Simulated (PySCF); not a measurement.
# Aluminum trifluoride (AlF3): electronic excitations at several levels of theory, part 1 of 2

How much do the electronic excitations of Aluminum trifluoride (AlF3) (`[F][Al]([F])[F]`) depend on the level of theory, and what does each level cost?

Computed with PySCF 2.14.0, with density-fitted response routines of our own, on a single molecule in the gas phase. Atoms count from 0, in the outputs and in this text.

**Experimental background.**

NIST CCCBDB Release 22 (SRD 101), experimental dipoles reports, for the gas: dipole moment 0 D.

How close the calculation comes is told below.

### 1 Starting geometry

4 atoms, charge 0, multiplicity 1; geometry from: GFN2-xTB. The atoms were then displaced at random by about 0.03 Å, so the start is not that level's minimum.

Bonds of the start (Å): F0–Al1 1.64, Al1–F2 1.59, Al1–F3 1.60.

### 2 Relaxing the molecule at PBE0-D3(BJ)/def2-SVP

What the job is given:

```
{"job": {"xc": "PBE0", "basis": "def2-SVP", "d3": "d3bj", "grid": 1, "shake": 0.03, "kind": "geom"}, "charge": 0, "multiplicity": 1}
F     -0.847260    -1.425660     0.001920
Al    -0.010650    -0.011440    -0.017540
F      1.573590    -0.117840    -0.026730
F     -0.611920     1.474050    -0.033830
```

On the command line:

```bash
$ OMP_NUM_THREADS=1 python probes_run.py task.json out
```

One launch serves the whole session: the jobs run in the order shown.

The program printed:

```text
step   0  E = -541.45472246  max force = 0.044250
step   1  E = -541.45876709  max force = 0.008574
step   2  E = -541.45922096  max force = 0.003098
step   3  E = -541.45915553  max force = 0.004500
step   4  E = -541.45936013  max force = 0.002200
step   5  E = -541.45939674  max force = 0.000664
step   6  E = -541.45942116  max force = 0.000675
step   7  E = -541.45943116  max force = 0.000943
step   8  E = -541.45943349  max force = 0.000516
step   9  E = -541.45943312  max force = 0.000099
optimisation converged
```

Wall time 12 s (1 thread of Intel Xeon Platinum 8259CL at 2.50GHz, shared host); peak memory 0.26 GiB.

Relaxation path: (the energy doesn't fall at every step)

```tsv
step	energy from step 0 (eV)	largest force component (eV/Å)
0	0.0000	2.2754
1	-0.1101	0.4409
2	-0.1224	0.1593
3	-0.1206	0.2314
4	-0.1262	0.1131
5	-0.1272	0.0341
6	-0.1279	0.0347
7	-0.1281	0.0485
8	-0.1282	0.0265
9	-0.1282	0.0051
```

Close pairs (by a distance rule), those that changed most:

```tsv
bond	before (Å)	after (Å)	change (Å)
Al1–F2	1.588	1.643	+0.055
Al1–F3	1.603	1.643	+0.040
F0–Al1	1.643	1.643	-0.000
```

The next job starts from the end point, and lists it.

```tsv
at the end point	value
point group (found at 0.08 Å tolerance)	D3h
rotational constants (GHz, main isotopes)	6.579, 6.564, 3.286
dipole moment (D)	0.01
```

### 3 Excited states and response: HF/def2-SVPD

What the job is given:

```
{"job": {"kind": "uv", "xc": "HF", "basis": "def2-SVPD", "ip": true}, "charge": 0, "multiplicity": 1}
F     -0.795061    -1.442628    -0.018345
Al     0.026694    -0.020086    -0.019376
F      1.669423    -0.019271    -0.017942
F     -0.797295     1.401095    -0.020517
```

Method: TDDFT HF/def2-SVPD, vertical, gas phase, core orbitals frozen in the response.

The program printed:

```text
final grid: 46704 points
cycle   1  E = -540.0689808800  dE = -2.321e-01  |g| = 7.364e-01  |ddm| = 2.054e+00
cycle   2  E = -540.1352045534  dE = -6.622e-02  |g| = 4.528e-01  |ddm| = 7.328e-01
cycle   3  E = -540.1669694267  dE = -3.176e-02  |g| = 3.583e-02  |ddm| = 2.587e-01
cycle   4  E = -540.1673333251  dE = -3.639e-04  |g| = 6.441e-03  |ddm| = 4.234e-02
cycle   5  E = -540.1673593838  dE = -2.606e-05  |g| = 1.881e-03  |ddm| = 1.254e-02
cycle   6  E = -540.1673618909  dE = -2.507e-06  |g| = 3.203e-04  |ddm| = 3.976e-03
cycle   7  E = -540.1673619415  dE = -5.061e-08  |g| = 3.873e-05  |ddm| = 4.887e-04
cycle   8  E = -540.1673619421  dE = -5.766e-10  |g| = 8.001e-06  |ddm| = 7.103e-05
converged SCF energy = -540.1673619421

Static polarisability (au): isotropic 16.476, principal 15.418 17.002 17.010

Singlet excitations
state   eV       nm        f      main configurations
  1  11.3614    109.1   0.00000   H->L 0.68, H->L+2 0.18
  2  11.7066    105.9   0.00000   H-1->L 0.67, H-1->L+2 0.19
  3  11.7081    105.9   0.00000   H-2->L 0.67, H-2->L+2 0.19
  4  12.0965    102.5   0.12022   H-4->L 0.61, H-4->L+2 0.16
  5  12.0978    102.5   0.12017   H-3->L 0.61, H-3->L+2 0.16
  6  12.4311     99.7   0.25287   H-5->L 0.68, H-5->L+2 0.17
  7  12.7354     97.4   0.00000   H->L+1 0.90
  8  12.9957     95.4   0.02434   H-6->L 0.57, H-6->L+2 0.14, H-1->L+1 0.12
  9  12.9971     95.4   0.02474   H-7->L 0.57, H-7->L+2 0.14, H-2->L+1 0.12
 10  13.3185     93.1   0.00000   H-4->L+1 0.74, H-3->L+1 0.14

Triplet excitations (Tamm-Dancoff, eV): 10.9721 11.1749 11.1760 11.4836
Vertical ionisation energy (delta-SCF) = 14.5530 eV
```

Run time: 3.7 s. Hardware: 1 thread of Intel Xeon Platinum 8259CL at 2.50GHz, shared host; peak memory 0.29 GiB.

Frontier orbitals and where they lie:

```tsv
orbital	eV	atoms
HOMO−3	-18.10	F0 47 %, F3 30 %, F2 15 %
HOMO−2	-17.84	F2 62 %, F3 22 %, F0 11 %
HOMO−1	-17.84	F0 53 %, F3 41 %, Al1 5 %
HOMO	-17.43	F0 34 %, F3 34 %, F2 33 %
LUMO	0.56	Al1 89 %
LUMO+1	2.50	Al1 60 %, F2 13 %, F3 13 %
LUMO+2	3.08	Al1 66 %, F2 11 %, F3 11 %
```

With each of the 10 states as a Gaussian band of 0.4 eV half-width at 1/e, the curve within the window shown has maxima at 101 nm (ε 17,000) L/(mol cm). Beyond the last state computed it falls off for lack of states. The curve at chosen wavelengths:

```tsv
nm	ε (L/mol/cm)
100	15903
101	16857
102	15919
103	13409
104	10050
105	6677
106	3923
107	2037
108	936
109	382
110	139
111	46
112	13
113	4
114	1
115	0
```

Further results of this job:

```tsv
property	computed	measured
dipole moment (D)	0.01	0.00
polarisability (Å³)	2.44	–
HOMO–LUMO gap (eV)	18.00	–
−ε(HOMO) (eV)	17.43	–
```

Measured: gas; NIST CCCBDB Release 22 (SRD 101), experimental dipoles.

### 4 Excited states and response: LDA/def2-SVPD

What the job is given:

```
{"job": {"kind": "uv", "xc": "LDA", "basis": "def2-SVPD", "ip": true}, "charge": 0, "multiplicity": 1}
F     -0.795061    -1.442628    -0.018345
Al     0.026694    -0.020086    -0.019376
F      1.669423    -0.019271    -0.017942
F     -0.797295     1.401095    -0.020517
```

With the program's defaults for keys left out, this is: TDDFT LDA/def2-SVPD, vertical, gas phase, core orbitals frozen in the response.

The program printed:

```text
coarse grid: 4888 points
cycle   1  E = -538.7803814654  dE =  1.912e-01  |g| = 8.857e-01  |ddm| = 2.283e+00
cycle   2  E = -538.1619705818  dE =  6.184e-01  |g| = 2.141e+00  |ddm| = 2.051e+00
cycle   3  E = -538.9220538616  dE = -7.601e-01  |g| = 2.449e-02  |ddm| = 1.366e+00
cycle   4  E = -538.9221223590  dE = -6.850e-05  |g| = 1.218e-02  |ddm| = 3.559e-02
cycle   5  E = -538.9221381105  dE = -1.575e-05  |g| = 6.417e-03  |ddm| = 7.392e-03
cycle   6  E = -538.9221443657  dE = -6.255e-06  |g| = 1.918e-03  |ddm| = 3.801e-03
final grid: 46704 points
cycle   7  E = -538.9551890597  dE = -2.014e-05  |g| = 7.795e-03  |ddm| = 1.510e-02
cycle   8  E = -538.9551561243  dE =  3.294e-05  |g| = 1.632e-02  |ddm| = 1.441e-02
cycle   9  E = -538.9551991603  dE = -4.304e-05  |g| = 3.527e-04  |ddm| = 9.553e-03
cycle  10  E = -538.9551991636  dE = -3.289e-09  |g| = 3.207e-04  |ddm| = 4.091e-04
cycle  11  E = -538.9551991806  dE = -1.696e-08  |g| = 1.873e-05  |ddm| = 1.927e-04
cycle  12  E = -538.9551991806  dE = -4.661e-11  |g| = 2.043e-06  |ddm| = 1.418e-05
converged SCF energy = -538.9551991806

Static polarisability (au): isotropic 22.572, principal 20.661 23.520 23.535

Singlet excitations
state   eV       nm        f      main configurations
  1   7.2923    170.0   0.00000   H->L 1.00
  2   7.7701    159.6   0.00000   H-1->L 1.00
  3   7.7740    159.5   0.00000   H-2->L 1.00
  4   8.0314    154.4   0.04821   H-3->L 0.95
  5   8.0320    154.4   0.04841   H-4->L 0.95
  6   8.4622    146.5   0.12495   H-5->L 0.99
  7   8.7427    141.8   0.00000   H->L+1 1.00
  8   9.0301    137.3   0.01506   H-6->L 0.81, H-1->L+1 0.18
  9   9.0333    137.3   0.01534   H-7->L 0.81, H-2->L+1 0.18
 10   9.3977    131.9   0.00000   H-3->L+1 1.00

Triplet excitations (Tamm-Dancoff, eV): 7.1055 7.5614 7.5649 7.7451
Vertical ionisation energy (delta-SCF) = 14.0056 eV
Vertical electron affinity (delta-SCF) = 0.5039 eV
```

Wall time 20 s (1 thread of Intel Xeon Platinum 8259CL at 2.50GHz, shared host); peak memory 0.3 GiB.

Key values: HOMO -10.06 eV, LUMO -2.87 eV; lowest singlet 7.29 eV.

### 5 Excited states and response: PBE/def2-SVPD

What the job is given:

```
{"job": {"kind": "uv", "xc": "PBE", "basis": "def2-SVPD", "ip": true}, "charge": 0, "multiplicity": 1}
F     -0.795061    -1.442628    -0.018345
Al     0.026694    -0.020086    -0.019376
F      1.669423    -0.019271    -0.017942
F     -0.797295     1.401095    -0.020517
```

Level: TDDFT PBE/def2-SVPD, vertical, gas phase, core orbitals frozen in the response.

The program printed:

```text
coarse grid: 4888 points
cycle   1  E = -541.2164508687  dE =  2.151e-01  |g| = 9.561e-01  |ddm| = 2.216e+00
cycle   2  E = -540.5293249537  dE =  6.871e-01  |g| = 2.246e+00  |ddm| = 2.112e+00
cycle   3  E = -541.3792506963  dE = -8.499e-01  |g| = 1.642e-02  |ddm| = 1.441e+00
cycle   4  E = -541.3792945472  dE = -4.385e-05  |g| = 1.060e-02  |ddm| = 3.017e-02
cycle   5  E = -541.3793073184  dE = -1.277e-05  |g| = 5.374e-03  |ddm| = 6.820e-03
cycle   6  E = -541.3793118146  dE = -4.496e-06  |g| = 1.513e-03  |ddm| = 3.294e-03
final grid: 46704 points
cycle   7  E = -541.4745193523  dE = -2.684e-05  |g| = 8.829e-03  |ddm| = 2.045e-02
cycle   8  E = -541.4744804949  dE =  3.886e-05  |g| = 1.781e-02  |ddm| = 1.529e-02
cycle   9  E = -541.4745321042  dE = -5.161e-05  |g| = 3.672e-04  |ddm| = 1.039e-02
cycle  10  E = -541.4745321172  dE = -1.302e-08  |g| = 1.972e-04  |ddm| = 3.058e-04
cycle  11  E = -541.4745321235  dE = -6.291e-09  |g| = 3.971e-05  |ddm| = 1.347e-04
cycle  12  E = -541.4745321238  dE = -2.589e-10  |g| = 4.019e-06  |ddm| = 2.644e-05
converged SCF energy = -541.4745321238

Static polarisability (au): isotropic 22.687, principal 20.849 23.599 23.613

Singlet excitations
state   eV       nm        f      main configurations
  1   7.2588    170.8   0.00000   H->L 1.00
  2   7.7263    160.5   0.00000   H-1->L 1.00
  3   7.7302    160.4   0.00000   H-2->L 1.00
  4   7.9829    155.3   0.04995   H-3->L 0.97
  5   7.9835    155.3   0.05017   H-4->L 0.97
  6   8.4055    147.5   0.12800   H-5->L 0.99
  7   8.7610    141.5   0.00000   H->L+1 1.00
  8   8.9726    138.2   0.01922   H-6->L 0.85, H-1->L+1 0.14
  9   8.9758    138.1   0.01954   H-7->L 0.85, H-2->L+1 0.14
 10   9.3971    131.9   0.00000   H-3->L+1 0.99

Triplet excitations (Tamm-Dancoff, eV): 7.0654 7.4954 7.4989 7.6851
Vertical ionisation energy (delta-SCF) = 13.6845 eV
Vertical electron affinity (delta-SCF) = 0.3615 eV
```

It took 32 s on 1 thread of Intel Xeon Platinum 8259CL at 2.50GHz, shared host; peak memory 0.33 GiB.

In short: HOMO -9.81 eV, LUMO -2.64 eV; lowest singlet 7.26 eV.

### 6 Ultraviolet spectrum: B3LYP/def2-SVPD

What the job is given:

```
{"job": {"kind": "uv", "xc": "B3LYP", "basis": "def2-SVPD", "ip": true}, "charge": 0, "multiplicity": 1}
F     -0.795061    -1.442628    -0.018345
Al     0.026694    -0.020086    -0.019376
F      1.669423    -0.019271    -0.017942
F     -0.797295     1.401095    -0.020517
```

With the program's defaults for keys left out, this is: TDDFT B3LYP/def2-SVPD, vertical, gas phase, core orbitals frozen in the response.

The program printed:

```text
coarse grid: 4888 points
cycle   1  E = -541.6943954395  dE =  1.321e-01  |g| = 9.348e-01  |ddm| = 2.172e+00
cycle   2  E = -541.3751025728  dE =  3.193e-01  |g| = 1.706e+00  |ddm| = 1.687e+00
cycle   3  E = -541.8477074414  dE = -4.726e-01  |g| = 1.796e-02  |ddm| = 1.028e+00
cycle   4  E = -541.8477597104  dE = -5.227e-05  |g| = 6.142e-03  |ddm| = 2.468e-02
cycle   5  E = -541.8477651479  dE = -5.437e-06  |g| = 1.272e-03  |ddm| = 4.576e-03
final grid: 46704 points
cycle   6  E = -541.9156669216  dE = -1.634e-05  |g| = 6.754e-03  |ddm| = 1.467e-02
cycle   7  E = -541.9156549468  dE =  1.197e-05  |g| = 1.106e-02  |ddm| = 9.585e-03
cycle   8  E = -541.9156742537  dE = -1.931e-05  |g| = 1.565e-04  |ddm| = 6.113e-03
cycle   9  E = -541.9156742544  dE = -6.820e-10  |g| = 1.364e-04  |ddm| = 1.436e-04
cycle  10  E = -541.9156742573  dE = -2.888e-09  |g| = 2.483e-05  |ddm| = 8.548e-05
cycle  11  E = -541.9156742573  dE = -9.641e-11  |g| = 1.695e-06  |ddm| = 1.881e-05
converged SCF energy = -541.9156742573

Static polarisability (au): isotropic 20.817, principal 19.129 21.654 21.669

Singlet excitations
state   eV       nm        f      main configurations
  1   8.1402    152.3   0.00000   H->L 0.99
  2   8.5905    144.3   0.00000   H-1->L 0.99
  3   8.5940    144.3   0.00000   H-2->L 0.99
  4   8.8876    139.5   0.06248   H-3->L 0.87, H-4->L 0.10
  5   8.8878    139.5   0.06261   H-4->L 0.87, H-3->L 0.10
  6   9.3273    132.9   0.14770   H-5->L 0.99
  7   9.6166    128.9   0.00000   H->L+1 1.00
  8   9.8405    126.0   0.01829   H-6->L 0.84, H-1->L+1 0.15
  9   9.8433    126.0   0.01864   H-7->L 0.84, H-2->L+1 0.15
 10  10.2586    120.9   0.00000   H-3->L+1 0.69, H-4->L+1 0.31

Triplet excitations (Tamm-Dancoff, eV): 7.9157 8.3245 8.3276 8.5422
Vertical ionisation energy (delta-SCF) = 14.4741 eV
Vertical electron affinity (delta-SCF) = 0.3242 eV
```

It took 21 s on 1 thread of Intel Xeon Platinum 8259CL at 2.50GHz, shared host; peak memory 0.39 GiB.

Key values: HOMO -11.59 eV, LUMO -2.13 eV; lowest singlet 8.14 eV.

### 7 TDDFT and polarisability: PBE0/def2-SVPD

What the job is given:

```
{"job": {"kind": "uv", "xc": "PBE0", "basis": "def2-SVPD", "ip": true}, "charge": 0, "multiplicity": 1}
F     -0.795061    -1.442628    -0.018345
Al     0.026694    -0.020086    -0.019376
F      1.669423    -0.019271    -0.017942
F     -0.797295     1.401095    -0.020517
```

With the program's defaults for keys left out, this is: TDDFT PBE0/def2-SVPD, vertical, gas phase, core orbitals frozen in the response.

The program printed:

```text
coarse grid: 4888 points
cycle   1  E = -541.2864771862  dE =  9.420e-02  |g| = 8.793e-01  |ddm| = 2.155e+00
cycle   2  E = -541.0897573168  dE =  1.967e-01  |g| = 1.430e+00  |ddm| = 1.462e+00
cycle   3  E = -541.4212598909  dE = -3.315e-01  |g| = 1.858e-02  |ddm| = 8.509e-01
cycle   4  E = -541.4213146638  dE = -5.477e-05  |g| = 4.702e-03  |ddm| = 2.039e-02
cycle   5  E = -541.4213179947  dE = -3.331e-06  |g| = 8.967e-04  |ddm| = 4.010e-03
final grid: 46704 points
cycle   6  E = -541.4929562590  dE = -2.009e-05  |g| = 3.897e-03  |ddm| = 1.370e-02
cycle   7  E = -541.4929534472  dE =  2.812e-06  |g| = 5.798e-03  |ddm| = 5.064e-03
cycle   8  E = -541.4929587505  dE = -5.303e-06  |g| = 1.370e-04  |ddm| = 3.176e-03
cycle   9  E = -541.4929587520  dE = -1.511e-09  |g| = 9.932e-05  |ddm| = 1.182e-04
cycle  10  E = -541.4929587535  dE = -1.427e-09  |g| = 3.254e-05  |ddm| = 6.812e-05
cycle  11  E = -541.4929587536  dE = -1.698e-10  |g| = 1.424e-06  |ddm| = 2.390e-05
converged SCF energy = -541.4929587536

Static polarisability (au): isotropic 20.413, principal 18.833 21.198 21.209

Singlet excitations
state   eV       nm        f      main configurations
  1   8.4655    146.5   0.00000   H->L 0.99
  2   8.8994    139.3   0.00000   H-1->L 0.98
  3   8.9025    139.3   0.00000   H-2->L 0.98
  4   9.2110    134.6   0.06730   H-4->L 0.66, H-3->L 0.31
  5   9.2114    134.6   0.06713   H-3->L 0.66, H-4->L 0.31
  6   9.6023    129.1   0.16119   H-5->L 0.99
  7   9.9264    124.9   0.00000   H->L+1 0.99
  8  10.1782    121.8   0.01862   H-6->L 0.83, H-1->L+1 0.15
  9  10.1809    121.8   0.01896   H-7->L 0.83, H-2->L+1 0.15
 10  10.5651    117.4   0.00000   H-3->L+1 0.53, H-4->L+1 0.46

Triplet excitations (Tamm-Dancoff, eV): 8.2268 8.6103 8.6132 8.8395
Vertical ionisation energy (delta-SCF) = 14.5414 eV
Vertical electron affinity (delta-SCF) = 0.2356 eV
```

Wall time 48 s (1 thread of Intel Xeon Platinum 8259CL at 2.50GHz, shared host); peak memory 0.39 GiB.

In short: HOMO -11.91 eV, LUMO -1.77 eV; lowest singlet 8.47 eV.

### 8 Ultraviolet spectrum: BHandHLYP/def2-SVPD

What the job is given:

```
{"job": {"kind": "uv", "xc": "BHandHLYP", "basis": "def2-SVPD", "ip": true}, "charge": 0, "multiplicity": 1}
F     -0.795061    -1.442628    -0.018345
Al     0.026694    -0.020086    -0.019376
F      1.669423    -0.019271    -0.017942
F     -0.797295     1.401095    -0.020517
```

Method: TDDFT BHandHLYP/def2-SVPD, vertical, gas phase, core orbitals frozen in the response.

The program printed:

```text
coarse grid: 4888 points
cycle   1  E = -541.6206384897  dE = -7.660e-03  |g| = 8.469e-01  |ddm| = 2.109e+00
cycle   2  E = -541.5770238639  dE =  4.361e-02  |g| = 1.034e+00  |ddm| = 1.180e+00
cycle   3  E = -541.7459914067  dE = -1.690e-01  |g| = 2.351e-02  |ddm| = 5.938e-01
cycle   4  E = -541.7460994889  dE = -1.081e-04  |g| = 3.947e-03  |ddm| = 2.495e-02
cycle   5  E = -541.7461050080  dE = -5.519e-06  |g| = 5.184e-04  |ddm| = 5.818e-03
final grid: 46704 points
cycle   6  E = -541.7900215423  dE = -9.087e-06  |g| = 2.575e-03  |ddm| = 1.006e-02
cycle   7  E = -541.7900214194  dE =  1.229e-07  |g| = 2.947e-03  |ddm| = 2.855e-03
cycle   8  E = -541.7900227455  dE = -1.326e-06  |g| = 9.921e-05  |ddm| = 1.583e-03
cycle   9  E = -541.7900227509  dE = -5.406e-09  |g| = 2.769e-05  |ddm| = 1.617e-04
cycle  10  E = -541.7900227511  dE = -2.276e-10  |g| = 1.169e-05  |ddm| = 3.970e-05
converged SCF energy = -541.7900227511

Static polarisability (au): isotropic 18.743, principal 17.304 19.456 19.467

Singlet excitations
state   eV       nm        f      main configurations
  1   9.4033    131.9   0.00000   H->L 0.94
  2   9.8236    126.2   0.00000   H-1->L 0.93
  3   9.8263    126.2   0.00000   H-2->L 0.93
  4  10.1641    122.0   0.08311   H-4->L 0.83, H-3->L 0.09
  5  10.1649    122.0   0.08296   H-3->L 0.83, H-4->L 0.09
  6  10.5896    117.1   0.18321   H-5->L 0.94
  7  10.8379    114.4   0.00000   H->L+1 0.97
  8  11.0914    111.8   0.01807   H-6->L 0.78, H-1->L+1 0.15
  9  11.0936    111.8   0.01842   H-7->L 0.78, H-2->L+1 0.15
 10  11.4723    108.1   0.00000   H-4->L+1 0.78, H-3->L+1 0.19

Triplet excitations (Tamm-Dancoff, eV): 9.1236 9.4836 9.4860 9.7321
Vertical ionisation energy (delta-SCF) = 15.3123 eV
```

Wall time 30 s (1 thread of Intel Xeon Platinum 8259CL at 2.50GHz, shared host); peak memory 0.39 GiB.

Key values: HOMO -14.00 eV, LUMO -1.16 eV; lowest singlet 9.40 eV.

### 9 TDDFT and polarisability: CAM-B3LYP/def2-SVPD

What the job is given:

```
{"job": {"kind": "uv", "xc": "CAM-B3LYP", "basis": "def2-SVPD", "ip": true}, "charge": 0, "multiplicity": 1}
F     -0.795061    -1.442628    -0.018345
Al     0.026694    -0.020086    -0.019376
F      1.669423    -0.019271    -0.017942
F     -0.797295     1.401095    -0.020517
```

Level: TDDFT CAM-B3LYP/def2-SVPD, vertical, gas phase, core orbitals frozen in the response.

The program printed:

```text
coarse grid: 4888 points
cycle   1  E = -541.6334078151  dE =  3.584e-02  |g| = 8.765e-01  |ddm| = 2.144e+00
cycle   2  E = -541.5395703494  dE =  9.384e-02  |g| = 1.222e+00  |ddm| = 1.323e+00
cycle   3  E = -541.7701613049  dE = -2.306e-01  |g| = 2.782e-02  |ddm| = 6.823e-01
cycle   4  E = -541.7703180521  dE = -1.567e-04  |g| = 5.238e-03  |ddm| = 3.015e-02
cycle   5  E = -541.7703299785  dE = -1.193e-05  |g| = 7.978e-04  |ddm| = 8.772e-03
cycle   6  E = -541.7703302893  dE = -3.108e-07  |g| = 7.186e-04  |ddm| = 2.123e-03
final grid: 46704 points
cycle   7  E = -541.8384420061  dE = -1.620e-05  |g| = 4.016e-03  |ddm| = 1.149e-02
cycle   8  E = -541.8384405553  dE =  1.451e-06  |g| = 5.207e-03  |ddm| = 4.563e-03
cycle   9  E = -541.8384446291  dE = -4.074e-06  |g| = 1.045e-04  |ddm| = 2.691e-03
cycle  10  E = -541.8384446329  dE = -3.759e-09  |g| = 5.153e-05  |ddm| = 1.362e-04
cycle  11  E = -541.8384446333  dE = -4.095e-10  |g| = 3.078e-05  |ddm| = 5.765e-05
converged SCF energy = -541.8384446333

Static polarisability (au): isotropic 20.419, principal 18.778 21.233 21.245

Singlet excitations
state   eV       nm        f      main configurations
  1   8.5406    145.2   0.00000   H->L 0.95
  2   9.0102    137.6   0.00000   H-1->L 0.95
  3   9.0133    137.6   0.00000   H-2->L 0.95
  4   9.3274    132.9   0.07673   H-4->L 0.77, H-3->L 0.16
  5   9.3280    132.9   0.07656   H-3->L 0.77, H-4->L 0.16
  6   9.8176    126.3   0.17602   H-5->L 0.95
  7  10.0108    123.9   0.00000   H->L+1 0.98
  8  10.2641    120.8   0.01700   H-6->L 0.80, H-1->L+1 0.14
  9  10.2663    120.8   0.01736   H-7->L 0.80, H-2->L+1 0.14
 10  10.6803    116.1   0.00000   H-4->L+1 0.66, H-3->L+1 0.32

Triplet excitations (Tamm-Dancoff, eV): 8.2830 8.7047 8.7074 8.9293
Vertical ionisation energy (delta-SCF) = 14.9778 eV
Vertical electron affinity (delta-SCF) = 0.2340 eV
```

Wall time 27 s (1 thread of Intel Xeon Platinum 8259CL at 2.50GHz, shared host); peak memory 0.39 GiB.

This run: HOMO -13.50 eV, LUMO -1.05 eV; lowest singlet 8.54 eV.

(Continued in part 2 of 2.)
